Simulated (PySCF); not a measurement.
# CaS: from the state search to spectroscopic constants

One job finds the state of CaS, follows it along the bond with each method and fits the curves.

Program: PySCF 2.14.0. Level of theory: Ca x2c-SVPall, S x2c-SVPall, spin-free X2C with a Gaussian nucleus. These are calculated values, not measurements.

**1. The job**

A driver script around PySCF takes these settings:

| Property | Result |
| --- | --- |
| atoms | Ca, S |
| charge | 0 |
| basis | Ca x2c-SVPall, S x2c-SVPall |
| Hamiltonian | spin-free X2C with a Gaussian nucleus |
| basis functions | 42 |
| electrons treated | 36 |
| masses in u | 39.9626, 31.9721 |
| levels | PBE0, PBE, r²SCAN, r²SCANh, PBEsol, M06-2X, ωB97X, HF, MP2, SCS-MP2, CCSD, CCSD(T) |
| grid | 80 radial by 434 angular points |
| occupations | held fixed by the projection of orbital angular momentum |
| dissociation limit | Ca + S, each in its ground configuration |
| starting distance in angstrom | 2.575 |
| values of 2S to try | 0, 2 |

Command:

```bash
> OMP_NUM_THREADS=1 python dia.py task.json out
```

The runs that follow: PBE0 along the bond; Other states along the same grid; PBE (GGA); r²SCAN; r²SCANh; PBEsol; M06-2X (hybrid meta-GGA); ωB97X (range-separated hybrid); RHF (mean field); Adding correlation.

**Question.** What will these runs give? Wanted: for each run, Re; ωe; De; μ.

**Answer**, as computed:

Lowest PBE0 solution found, without spin–orbit coupling: ¹Σ⁺ (singlet), closed shell. State 2 has its PBE0 minimum 0.80 eV higher. State 3 has its PBE0 minimum 0.82 eV higher, as a spin-mixed determinant (⟨S²⟩ = 1.00), so this is no gap between pure states. State 4 has its PBE0 minimum 1.39 eV higher. The other levels ran on the lowest alone.

```tsv
level	Re (Å)	ωe (cm⁻¹)	De (eV)	μ (D)
RHF	2.344	495	1.15	-12.32
RHF-MP2	2.370	429	2.27	n/a
RHF-SCS-MP2	2.374	428	2.10	n/a
RHF-CCSD	2.373	437	1.93	n/a
RHF-CCSD(T)	2.398	410	2.18	n/a
PBE	2.309	480	3.89	-8.71
PBEsol	2.294	490	4.17	-8.77
r²SCAN	2.305	494	3.94	-9.67
r²SCANh	2.303	498	3.76	-9.96
PBE0	2.299	497	3.49	-9.85
M06-2X	2.316	483	3.04	-10.28
ωB97X	2.290	516	3.25	-10.94
measured	2.3178	462.23	n/a	n/a
```

De is counted to Ca + S in their ground configurations. A positive dipole means Ca(−)S(+).

Measured values: Huber and Herzberg, Constants of Diatomic Molecules, 1979.

Differences from the measured constants:

```tsv
level	Re (mÅ)	ωe (%)
RHF	+27	+7.2
RHF-MP2	+52	-7.1
RHF-SCS-MP2	+57	-7.4
RHF-CCSD	+55	-5.5
RHF-CCSD(T)	+81	-11.4
PBE	-9	+3.8
PBEsol	-24	+5.9
r²SCAN	-13	+6.9
r²SCANh	-15	+7.7
PBE0	-19	+7.5
M06-2X	-2	+4.5
ωB97X	-28	+11.5
```

What this shows: Against the measured constants, the bond length is nearest at M06-2X (-2 mÅ) and farthest at RHF-CCSD(T) (+81 mÅ); the wavenumber is nearest at PBE (+3.8 %) and farthest at ωB97X (+11.5 %). In a basis this small the correlated methods are far from their limit, so the ranking is that of method and basis together. Among the levels with a De in the table, it runs from 1.15 eV (RHF) to 4.17 eV (PBEsol).

Correlated steps freeze 10 core orbitals. T1 is 0.048 near the minimum (highest on the curve 0.052), which may point to more than one leading configuration.

**Sources of the measured values.**

Huber and Herzberg, Constants of Diatomic Molecules, 1979 reports, for the gas: bond length Re 2.3178 Å; harmonic wavenumber ωe 462.23 cm⁻¹.
